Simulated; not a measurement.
# SiO2: a line through a two-coordinate scan

Aim: follow the energy of SiO₂ (P4_2/mnm, No. 136; 6 atoms in the cell) along one coordinate, amplitude of mode 4 (222 cm⁻¹), with the other held at amplitude of mode 5 (369 cm⁻¹) = −0.072 Å.

Method: DFT PBE, scalar-relativistic, plane waves, PAW.

4 further runs of the same task are left out: 4 set aside as unsound or not needed. Runs told in other sessions of the task aren't counted.

## 1. The structure to begin with

Symmetry: P4_2/mnm, No. 136, tetragonal system. The conventional cell has a = 4.236 Å, b = 4.236 Å, c = 2.690 Å, α = 90.00°, β = 90.00°, γ = 90.00°. Si (site symmetry mmm) is surrounded by 6 O at 1.77 to 1.84 Å. O (site symmetry m2m) is surrounded by 3 Si at 1.77 to 1.84 Å.

As a file:

```
CELL_PARAMETERS angstrom
4.23588 0.00000 0.00000
0.00000 4.23588 0.00000
0.00000 0.00000 2.68977
ATOMIC_POSITIONS crystal
Si 0.50000 0.50000 0.50000
Si 0.00000 0.00000 0.00000
O 0.69301 0.69301 0.00000
O 0.19301 0.80699 0.50000
O 0.30699 0.30699 0.00000
O 0.80699 0.19301 0.50000
```

It goes back to an entry of the Materials Project, which need not be the stable form.

It is the result of an earlier relaxation at this level (volume 8.04 Å³/atom; gap on the mesh: 5.05 eV).

## 2. What is varied

The energy is mapped over two normal modes frozen in (zone-centre modes of the cell shown).

- amplitude of mode 4 (222 cm⁻¹), largest displacement: 11 values from −0.279 to 0.279 Å
- amplitude of mode 5 (369 cm⁻¹), largest displacement: 11 values from −0.072 to 0.072 Å

Nothing else is relaxed (the cell and all other modes fixed). Energies count from the relaxed high-symmetry cell. Points are written as (first, second).

The modes come from a phonon run on the reference cell, made beforehand.

Displacement patterns for an amplitude of 1 (Å):

```csv
atom,x1,y1,z1,x2,y2,z2
Si1,0.000,0.000,0.000,0.000,0.000,1.000
Si2,0.000,0.000,0.000,0.000,0.000,-1.000
O3,0.707,-0.707,0.000,0.000,0.000,0.435
O4,0.707,0.707,0.000,0.000,0.000,-0.435
O5,-0.707,0.707,0.000,0.000,0.000,0.435
O6,-0.707,-0.707,0.000,0.000,0.000,-0.435
```

## 3. Point (−0.279 Å, −0.072 Å)

Input file input.yaml:

```yaml
crystal:
  lattice:
    - [4.2358788266, 0.0, 0.0]
    - [0.0, 4.2358788266, 0.0]
    - [0.0, 0.0, 2.6897743046]
  atoms:
    - { symbol: Si, position: [0.5, 0.5, 0.4732319549] }
    - { symbol: Si, position: [0.0, 0.0, 0.0267680451] }
    - { symbol: O, position: [0.6464385634, 0.739587022, -0.0116460752] }
    - { symbol: O, position: [0.1464385634, 0.760412978, 0.5116460752] }
    - { symbol: O, position: [0.3535614366, 0.260412978, -0.0116460752] }
    - { symbol: O, position: [0.8535614366, 0.239587022, 0.5116460752] }
basis:
  ecutwfc: 520.0
kpoints:
  mp_grid: { grid: [6, 6, 8] }
hamiltonian:
  xc: pbe
  pseudopotentials: { kind: paw, paw: { folder: soft_1 } }
scf:
  occupations: { method: gaussian, width: 0.05 }
output:
  forces: true
  stress: true
  eigenvalues: true
  write_density: true
  write_potential: true
  elf: true
  volumetric_format: npy
```

On the command line:

```console
$ dft run input.yaml --threads 2 --pin off --max-ram 4096MiB --backend cpu --events-out ev --progress --plain --runs-dir out
```

Standard output:

```text
Warning: RAYON_NUM_THREADS=2 ignored (pool sized by the plan → 2); use --threads N
Engine: dft, x86_64-unknown-linux-gnu
Pseudopotentials: kind: paw
Pseudopotential: Si, paw, valence charge 4, recommended cutoff 420 eV (normal), <dir>
Pseudopotential: O, paw, valence charge 6, recommended cutoff 420 eV (normal), <dir>
Functional definition: PBE
  parameter kappa = 0.804
  parameter beta = 0.06672455060314922
  exchange = pbe_x(kappa = kappa, mu = beta*pi^2/3)
  correlation = pbe_c(beta = beta)
Crystal: 6 atoms, lattice volume = 48.262 Å³
Basis set: ecut = 520 eV, 1283 PW (Γ), exchange–correlation on 64×64×48 points (8 copies of the dense FFT grid, shifted against one another)
Bands: 22, of which v1, the nominal top of the filled ones, is band 16 counted from 1 (15 counted from 0)
Symmetry: 4 space group operations
Space group: P21212 (ITA 18), of the structure as read, at distance tolerance 3.6e-5 Å
k-points: 80 of 288 (time reversal used)
Non-local potential: Si, projectors of the file, l = 0: 2, l = 1: 2, l = 2: 1
Non-local potential: O, projectors of the file, l = 0: 2, l = 1: 2, l = 2: 1
PAW form: soft (Blöchl's): semilocal exchange-correlation on the pseudo side does not see the compensation charge
PAW one-centre angular grid: Si, 110 points (default); XC on 64 Gauss nodes
PAW one-centre angular grid: O, 110 points (default); XC on 64 Gauss nodes
Initial density: superposition of atomic densities (chi_scale 0.1, normalization cell, long waves kept (reshape's long-wave potential 0.00 eV rms))
Initial wavefunctions: pseudopotential atomic-orbital guess
Functional: x = pbe(κ = 0.804, μ = 0.2195149727645171), c = pbe(β = 0.06672455060314922)
SCF iter   1: F=—  HF=-3548.426346 eV  |F-HF|=—  |Δ(HF+E_count)|=         —  Δρ=1.40e-1  dr2=7.83e0  ethr=3.10e-3  ⟨swp⟩=6.1  Hψ=9568  notcnv=0  defer=1
preconditioner: auto → none  [insulator: Δε(μ)=6.081 eV  Ē_g=18.619 eV  σ=0.050 eV  W_gap=1.00  n_scr=10 (ndim 8)  ℏωp=30.2 eV  f_vac=0.000  D(μ)=0.00/eV (n_scr^D=0)  ε∞_Penn≈3.6]
SCF iter   2: F=—  HF=-3546.550232 eV  |F-HF|=—  |Δ(HF+E_count)|=    1.88e0  Δρ=6.79e-2  dr2=8.82e-1  ethr=3.10e-3  ⟨swp⟩=3.3  Hψ=4563  notcnv=0  defer=144
SCF iter   3: F=—  HF=-3546.359527 eV  |F-HF|=—  |Δ(HF+E_count)|=   1.91e-1  Δρ=2.38e-2  dr2=9.94e-2  ethr=2.76e-3  ⟨swp⟩=2.6  Hψ=3556  notcnv=0  defer=143
SCF iter   4: F=—  HF=-3546.389319 eV  |F-HF|=—  |Δ(HF+E_count)|=   2.98e-2  Δρ=1.73e-3  dr2=6.03e-4  ethr=3.11e-4  ⟨swp⟩=2.4  Hψ=2184  notcnv=0  defer=144
SCF iter   5: F=—  HF=-3546.389866 eV  |F-HF|=—  |Δ(HF+E_count)|=   5.47e-4  Δρ=2.66e-4  dr2=9.41e-6  ethr=1.89e-6  ⟨swp⟩=2.3  Hψ=2882  notcnv=0  defer=144
SCF iter   6: F=—  HF=-3546.389932 eV  |F-HF|=—  |Δ(HF+E_count)|=   6.55e-5  Δρ=3.24e-5  dr2=2.48e-7  ethr=2.94e-8  ⟨swp⟩=2.1  Hψ=2855  notcnv=0  defer=144
SCF iter   7: F=-3546.389932 eV  HF=-3546.389932 eV  |F-HF|=3.56e-9  |Δ(HF+E_count)|=   2.59e-7  Δρ=3.70e-6  dr2=2.38e-9  ethr=3.13e-10  ⟨swp⟩=15.2  Hψ=14350  notcnv=0
SCF 1 converged in 7 iterations: F = -3546.389932 eV  dr2 = 2.38e-9
SCF converged after 7 iterations
Free energy (F): -3546.389932 eV
Harris-Foulkes:  -3546.389932 eV  (|F-HF|=3.56e-9)
Internal energy: -3546.389932 eV  (E = F + TS)
E sigma→0 (E₀):  -3546.389932 eV
Fermi energy:    12.143285 eV
--- Per-component energies (eV) ---
  E_band       = 57.758716
  E_kinetic    = 779.887016
  E_local      = -1199.970969  (includes V_loc(G=0)·N_el)
  E_nonlocal   = 248.571290
  E_hartree    = 438.705524
  E_xc         = -403.614374
  E_vxc        = -467.699275  (∫ρ·V_xc dr)
  E_paw        = -1676.847952  (= ΣΔE_a)
  E_vpaw       = -180.440681  (= ΣTr[D̂ρ^β])
  E_aug_tail   = 0.000867  (compensation charges beyond the density's cutoff)
  E_ewald      = -1733.121334
  E_smearing   = -0.000000  (= −TS)
  E_closure    = -0.000000  (closes the sum)
  Σ components = -3546.389932   (vs F -3546.389932, Δ=0.00e0)
--- Forces (eV/Å), atoms counted from 1 ---
  atom   1  Si     0.00000000     0.00000000     0.88297775
  atom   2  Si     0.00000000     0.00000000    -0.88297775
  atom   3  O      0.62199471    -1.18300805     0.27720283
  atom   4  O      0.62199471     1.18300805    -0.27720283
  atom   5  O     -0.62199471     1.18300805     0.27720283
  atom   6  O     -0.62199471    -1.18300805    -0.27720283
  max |Σ_I F_I| component: 2.22e-16 eV/Å
--- Stress (GPa, compression-positive) ---
        6.169364       0.000000       0.000000
        0.000000     -14.778175       0.000000
        0.000000       0.000000      -5.098374
  P = ⅓ Tr σ = -4.5691 GPa (-45.691 kbar)
--- Band table (eV; the first three rows and the last of 80) ---
  k-point 0: bands = ["-12.0073", "-8.8668", "-8.4263", "-8.2359", "-0.4616", "2.8841", "4.0835", "4.9778", "5.0629", "5.2107", "7.0100", "7.5085", "7.7006", "9.1543", "9.4036", "9.6432", "14.6434", "16.5374", "18.2280", "18.4146", "21.3799", "21.5814"]
  k-point 1: bands = ["-11.8082", "-8.7491", "-8.4022", "-8.1513", "-0.3551", "3.0698", "4.1444", "4.6295", "4.9861", "5.1012", "6.3558", "6.8247", "6.8310", "9.0921", "9.3265", "9.4427", "15.3444", "17.5474", "19.0657", "19.1873", "20.5240", "21.6389"]
  k-point 2: bands = ["-11.2385", "-8.4358", "-8.4278", "-7.9465", "-0.1066", "3.4264", "3.5765", "4.0135", "5.0081", "5.0682", "5.1909", "5.5351", "5.6736", "8.8439", "8.8694", "8.9077", "16.4323", "19.1511", "19.9523", "20.6071", "20.7471", "21.9927"]
  k-point 79: bands = ["-9.0224", "-9.0224", "-8.1633", "-8.1633", "-0.1820", "-0.1820", "2.2031", "2.2031", "5.7109", "5.7109", "5.8237", "5.8237", "8.1707", "8.1707", "8.8634", "8.8634", "16.4210", "16.4210", "20.1697", "20.1697", "21.2639", "21.2639"]
```

Wall time 7.2 s (2 threads of AMD EPYC 7R43 (Zen 3), shared host); peak memory 0.45 GiB.

Density in a lattice plane of the grid's cell (edges 4.24 and 4.24 Å, at 0.027 of the third edge), which holds Si and O.

Values in e/Å³, 12 rows by 12 columns:
```
0.17 0.24 0.27 0.18 0.11 0.14 0.32 0.72 0.92 0.74 0.51 0.27
0.27 0.31 0.27 0.16 0.11 0.25 0.95 3.25 3.98 2.12 0.81 0.38
0.22 0.23 0.20 0.13 0.13 0.35 1.59 5.91 7.28 3.58 0.91 0.31
0.11 0.12 0.12 0.10 0.13 0.33 1.22 3.89 5.13 2.52 0.62 0.18
0.05 0.06 0.08 0.10 0.15 0.27 0.59 1.22 1.42 0.79 0.27 0.09
0.04 0.05 0.10 0.22 0.35 0.39 0.37 0.39 0.35 0.22 0.10 0.05
0.05 0.09 0.27 0.79 1.42 1.22 0.59 0.27 0.15 0.10 0.08 0.06
0.11 0.18 0.62 2.52 5.13 3.89 1.22 0.33 0.13 0.10 0.12 0.12
0.22 0.31 0.91 3.58 7.28 5.91 1.59 0.35 0.13 0.13 0.20 0.23
0.27 0.38 0.81 2.12 3.98 3.25 0.95 0.25 0.11 0.16 0.27 0.31
0.17 0.27 0.51 0.74 0.92 0.72 0.32 0.14 0.11 0.18 0.27 0.24
0.12 0.17 0.28 0.28 0.22 0.17 0.14 0.17 0.22 0.28 0.28 0.17
```
Columns run along the first of these edges and rows up along the second, over one cell in 12 and 12 even steps from the bottom left corner. Atoms in the plane (fractional): Si at (0.00, 0.00), O at (0.65, 0.74), O at (0.35, 0.26).

ELF in the same plane.

Ten even steps from ' ' (0.01) to '@' (0.85):
```
::::............        ::==**######****++--::::
....::::::....      ..--**%%@@@@@@@@@@@@%%++--..
..::::::::....      ::**@@@@@@@@@@@@@@@@@@##==::
..::::::::..      ..==%%@@@@%%####%%@@@@@@##==::
..........        ..==%%@@@@##++==##%%@@%%**--..
  ......          ..==##@@%%##++++##@@@@%%++::..
                  ..--++%%%%%%##%%@@@@@@##==..  
                  ....--++##%%%%@@@@@@%%**--..  
              ..........::==**##%%####++--..    
          ::--======::::..::::======--::        
      ..--++####%%##**==::..........            
    ..--**%%@@@@@@%%%%##++--....                
    ..==##@@@@@@%%##%%%%%%++--..                
  ..::++%%@@@@##++++##%%@@##==..          ......
....--**%%@@%%##==++##@@@@%%==..        ........
..::==##@@@@@@%%####%%@@@@%%==..      ..::::::::
..::==##@@@@@@@@@@@@@@@@@@**::      ....::::::::
....--++%%@@@@@@@@@@@@%%**--..      ....::::::..
::::::--++****######**==::        ............::
==::....::------::::..      ..::::------::....::
```
Columns run along the first of these edges and rows up along the second, over one cell in 24 and 20 even steps from the bottom left corner. Atoms in the plane (fractional): Si at (0.00, 0.00), O at (0.65, 0.74), O at (0.35, 0.26).

Both are smooth fields of the valence electrons: close to the nuclei they are not physical.

Maxima of ELF outside the ion cores: 0.87 beside O, off the lines to its neighbours, 0.5 Å from O; 0.86 on the O–Si line, 0.8 Å from O.

On the map this point reads 0.667 eV.

## 4. The run at (−0.223 Å, −0.072 Å)

Input file input.yaml:

```yaml
crystal:
  lattice:
    - [4.2358788266, 0.0, 0.0]
    - [0.0, 4.2358788266, 0.0]
    - [0.0, 0.0, 2.6897743046]
  atoms:
    - { symbol: Si, position: [0.5, 0.5, 0.4732319549] }
    - { symbol: Si, position: [0.0, 0.0, 0.0267680451] }
    - { symbol: O, position: [0.6557534092, 0.7302721762, -0.0116460752] }
    - { symbol: O, position: [0.1557534092, 0.7697278238, 0.5116460752] }
    - { symbol: O, position: [0.3442465908, 0.2697278238, -0.0116460752] }
    - { symbol: O, position: [0.8442465908, 0.2302721762, 0.5116460752] }
basis:
  ecutwfc: 520.0
kpoints:
  mp_grid: { grid: [6, 6, 8] }
hamiltonian:
  xc: pbe
  pseudopotentials: { kind: paw, paw: { folder: soft_1 } }
scf:
  occupations: { method: gaussian, width: 0.05 }
output:
  forces: true
  stress: true
  eigenvalues: true
```

On the command line:

```console
$ dft run input.yaml --threads 2 --pin off --max-ram 4096MiB --backend cpu --events-out ev --progress --plain --runs-dir out
```

Standard output:

```text
[... 33 lines left out ...]
SCF 1 converged in 7 iterations: F = -3546.628930 eV  dr2 = 2.43e-9
SCF converged after 7 iterations
Free energy (F): -3546.628930 eV
Harris-Foulkes:  -3546.628930 eV  (|F-HF|=3.07e-9)
Internal energy: -3546.628930 eV  (E = F + TS)
E sigma→0 (E₀):  -3546.628930 eV
Fermi energy:    12.182570 eV
--- Per-component energies (eV) ---
  E_band       = 55.618583
  E_kinetic    = 780.944738
  E_local      = -1209.642718  (includes V_loc(G=0)·N_el)
  E_nonlocal   = 248.869571
  E_hartree    = 442.120709
  E_xc         = -403.812005
  E_vxc        = -467.951713  (∫ρ·V_xc dr)
  E_paw        = -1677.183496  (= ΣΔE_a)
  E_vpaw       = -180.842747  (= ΣTr[D̂ρ^β])
  E_aug_tail   = 0.000865  (compensation charges beyond the density's cutoff)
  E_ewald      = -1727.926594
  E_smearing   = -0.000000  (= −TS)
  E_closure    = 0.000000  (closes the sum)
  Σ components = -3546.628930   (vs F -3546.628930, Δ=0.00e0)
--- Forces (eV/Å), atoms counted from 1 ---
  atom   1  Si     0.00000000     0.00000000     0.92846416
  atom   2  Si     0.00000000     0.00000000    -0.92846416
  atom   3  O      0.45978857    -0.78836311     0.26829204
  atom   4  O      0.45978857     0.78836311    -0.26829204
  atom   5  O     -0.45978857     0.78836311     0.26829204
  atom   6  O     -0.45978857    -0.78836311    -0.26829204
  max |Σ_I F_I| component: 5.55e-17 eV/Å
--- Stress (GPa, compression-positive) ---
        5.988797       0.000000       0.000000
        0.000000     -11.771450       0.000000
        0.000000       0.000000      -3.350165
  P = ⅓ Tr σ = -3.0443 GPa (-30.443 kbar)
--- Band table (eV; the first three rows and the last of 80) ---
  k-point 0: bands = ["-12.0859", "-8.8945", "-8.4894", "-8.3822", "-0.5192", "3.0161", "4.0640", "4.7138", "4.9615", "5.1598", "6.9451", "7.3528", "7.6152", "9.0801", "9.4966", "9.5776", "14.7590", "16.5581", "18.2199", "18.3742", "21.4347"]
  k-point 1: bands = ["-11.8865", "-8.7797", "-8.4650", "-8.2943", "-0.4238", "3.1998", "4.1440", "4.5220", "4.8529", "4.9112", "6.2875", "6.6704", "6.7947", "9.0025", "9.3034", "9.4684", "15.4755", "17.5784", "19.0698", "19.1757", "20.4790"]
  k-point 2: bands = ["-11.3159", "-8.4910", "-8.4756", "-8.0782", "-0.2070", "3.4104", "3.7003", "3.8775", "4.9659", "4.9865", "5.0831", "5.4163", "5.5709", "8.7167", "8.7363", "9.0113", "16.6035", "19.2770", "19.9832", "20.7228", "20.7984"]
  k-point 79: bands = ["-9.1477", "-9.1477", "-8.1772", "-8.1772", "-0.3033", "-0.3033", "2.1609", "2.1609", "5.6311", "5.6311", "5.7602", "5.7602", "8.1954", "8.1954", "8.7341", "8.7341", "16.5384", "16.5384", "20.3204", "20.3204", "21.3794"]
```

Run time: 5.2 s. Hardware: 2 threads of AMD EPYC 7R43 (Zen 3), shared host; peak memory 0.45 GiB.

That is 0.428 eV from the zero.

## 5. Point (−0.167 Å, −0.072 Å)

Input file input.yaml:

```yaml
crystal:
  lattice:
    - [4.2358788266, 0.0, 0.0]
    - [0.0, 4.2358788266, 0.0]
    - [0.0, 0.0, 2.6897743046]
  atoms:
    - { symbol: Si, position: [0.5, 0.5, 0.4732319549] }
    - { symbol: Si, position: [0.0, 0.0, 0.0267680451] }
    - { symbol: O, position: [0.6650682551, 0.7209573303, -0.0116460752] }
    - { symbol: O, position: [0.1650682551, 0.7790426697, 0.5116460752] }
    - { symbol: O, position: [0.3349317449, 0.2790426697, -0.0116460752] }
    - { symbol: O, position: [0.8349317449, 0.2209573303, 0.5116460752] }
basis:
  ecutwfc: 520.0
kpoints:
  mp_grid: { grid: [6, 6, 8] }
hamiltonian:
  xc: pbe
  pseudopotentials: { kind: paw, paw: { folder: soft_1 } }
scf:
  occupations: { method: gaussian, width: 0.05 }
output:
  forces: true
  stress: true
  eigenvalues: true
```

On the command line:

```console
$ dft run input.yaml --threads 2 --pin off --max-ram 4096MiB --backend cpu --events-out ev --progress --plain --runs-dir out
```

Standard output:

```text
Warning: RAYON_NUM_THREADS=2 ignored (pool sized by the plan → 2); use --threads N
[... 9 set-up lines as earlier in the session ...]
Crystal: 6 atoms, lattice volume = 48.262 Å³
Basis set: ecut = 520 eV, 1283 PW (Γ), exchange–correlation on 64×64×48 points (8 copies of the dense FFT grid, shifted against one another)
Bands: 22, of which v1, the nominal top of the filled ones, is band 16 counted from 1 (15 counted from 0)
[... 2 set-up lines as earlier in the session ...]
k-points: 80 of 288 (time reversal used)
[... 8 set-up lines as earlier in the session ...]
SCF iter   1: F=—  HF=-3548.891581 eV  |F-HF|=—  |Δ(HF+E_count)|=         —  Δρ=1.42e-1  dr2=8.01e0  ethr=3.10e-3  ⟨swp⟩=6.1  Hψ=9609  notcnv=0  defer=1
preconditioner: auto → none  [insulator: Δε(μ)=6.216 eV  Ē_g=18.945 eV  σ=0.050 eV  W_gap=1.00  n_scr=10 (ndim 8)  ℏωp=30.2 eV  f_vac=0.000  D(μ)=0.00/eV (n_scr^D=0)  ε∞_Penn≈3.5]
SCF iter   2: F=—  HF=-3546.934596 eV  |F-HF|=—  |Δ(HF+E_count)|=    1.96e0  Δρ=6.70e-2  dr2=8.32e-1  ethr=3.10e-3  ⟨swp⟩=3.3  Hψ=4571  notcnv=0  defer=147
SCF iter   3: F=—  HF=-3546.759306 eV  |F-HF|=—  |Δ(HF+E_count)|=   1.75e-1  Δρ=2.36e-2  dr2=9.72e-2  ethr=2.60e-3  ⟨swp⟩=2.5  Hψ=3497  notcnv=0  defer=147
SCF iter   4: F=—  HF=-3546.790257 eV  |F-HF|=—  |Δ(HF+E_count)|=   3.10e-2  Δρ=1.70e-3  dr2=5.83e-4  ethr=3.04e-4  ⟨swp⟩=2.4  Hψ=2206  notcnv=0  defer=147
SCF iter   5: F=—  HF=-3546.790798 eV  |F-HF|=—  |Δ(HF+E_count)|=   5.41e-4  Δρ=2.53e-4  dr2=8.33e-6  ethr=1.82e-6  ⟨swp⟩=2.1  Hψ=2840  notcnv=0  defer=67
automatic band count: iteration 5 solves 21 bands in place of 22: the levels show a gap, and the empty bands left out lie too high to hold charge; the band table lists the bands solved (type scf.n_extra_bands for more)
SCF iter   6: F=—  HF=-3546.790762 eV  |F-HF|=—  |Δ(HF+E_count)|=   3.64e-5  Δρ=2.60e-5  dr2=2.29e-7  ethr=2.60e-8  ⟨swp⟩=2.0  Hψ=2878  notcnv=0  defer=67
SCF iter   7: F=-3546.790762 eV  HF=-3546.790762 eV  |F-HF|=2.96e-9  |Δ(HF+E_count)|=   1.11e-7  Δρ=3.60e-6  dr2=2.62e-9  ethr=3.13e-10  ⟨swp⟩=10.4  Hψ=8801  notcnv=0
SCF 1 converged in 7 iterations: F = -3546.790762 eV  dr2 = 2.62e-9
SCF converged after 7 iterations
Free energy (F): -3546.790762 eV
Harris-Foulkes:  -3546.790762 eV  (|F-HF|=2.96e-9)
Internal energy: -3546.790762 eV  (E = F + TS)
E sigma→0 (E₀):  -3546.790762 eV
Fermi energy:    12.291964 eV
--- Per-component energies (eV) ---
  E_band       = 53.968278
  E_kinetic    = 781.847632
  E_local      = -1217.982992  (includes V_loc(G=0)·N_el)
  E_nonlocal   = 249.118492
  E_hartree    = 445.161977
  E_xc         = -403.987439
  E_vxc        = -468.176318  (∫ρ·V_xc dr)
  E_paw        = -1677.449883  (= ΣΔE_a)
  E_vpaw       = -181.162348  (= ΣTr[D̂ρ^β])
  E_aug_tail   = 0.000875  (compensation charges beyond the density's cutoff)
  E_ewald      = -1723.499424
  E_smearing   = -0.000000  (= −TS)
  E_closure    = 0.000000  (closes the sum)
  Σ components = -3546.790762   (vs F -3546.790762, Δ=0.00e0)
--- Forces (eV/Å), atoms counted from 1 ---
  atom   1  Si    -0.00000000     0.00000000     0.96551279
  atom   2  Si     0.00000000     0.00000000    -0.96551279
  atom   3  O      0.33585125    -0.48572297     0.26082073
  atom   4  O      0.33585125     0.48572297    -0.26082073
  atom   5  O     -0.33585125     0.48572297     0.26082073
  atom   6  O     -0.33585125    -0.48572297    -0.26082073
  max |Σ_I F_I| component: 1.11e-16 eV/Å
--- Stress (GPa, compression-positive) ---
        5.416584       0.000000       0.000000
        0.000000      -8.430329       0.000000
        0.000000       0.000000      -1.860979
  P = ⅓ Tr σ = -1.6249 GPa (-16.249 kbar)
--- Band table (eV; the first three rows and the last of 80) ---
  k-point 0: bands = ["-12.1491", "-8.8979", "-8.5425", "-8.5092", "-0.5644", "3.1687", "4.0507", "4.4558", "4.8772", "5.1135", "6.9090", "7.2202", "7.5466", "9.0442", "9.3713", "9.7336", "14.8503", "16.5732", "18.2195", "18.3367", "21.4799"]
  k-point 1: bands = ["-11.9495", "-8.7861", "-8.5179", "-8.4177", "-0.4779", "3.3502", "4.1526", "4.4298", "4.6068", "4.8432", "6.2474", "6.5363", "6.7684", "8.9507", "9.1883", "9.5980", "15.5795", "17.6000", "19.0778", "19.1602", "20.4080"]
  k-point 2: bands = ["-11.3782", "-8.5439", "-8.4919", "-8.1901", "-0.2863", "3.3966", "3.7696", "3.8446", "4.9243", "4.9347", "4.9767", "5.1888", "5.5919", "8.6243", "8.6390", "9.1044", "16.7404", "19.3678", "19.9901", "20.7967", "20.8420"]
  k-point 79: bands = ["-9.2442", "-9.2442", "-8.1896", "-8.1896", "-0.3983", "-0.3983", "2.1285", "2.1285", "5.5742", "5.5742", "5.7107", "5.7107", "8.2126", "8.2126", "8.6303", "8.6303", "16.6392", "16.6392", "20.4248", "20.4248", "21.4899"]
```

It took 5 s on 2 threads of AMD EPYC 7R43 (Zen 3), shared host; peak memory 0.45 GiB.

Energy on the map's scale: 0.266 eV.

(Part 1 of 2 ends here.)
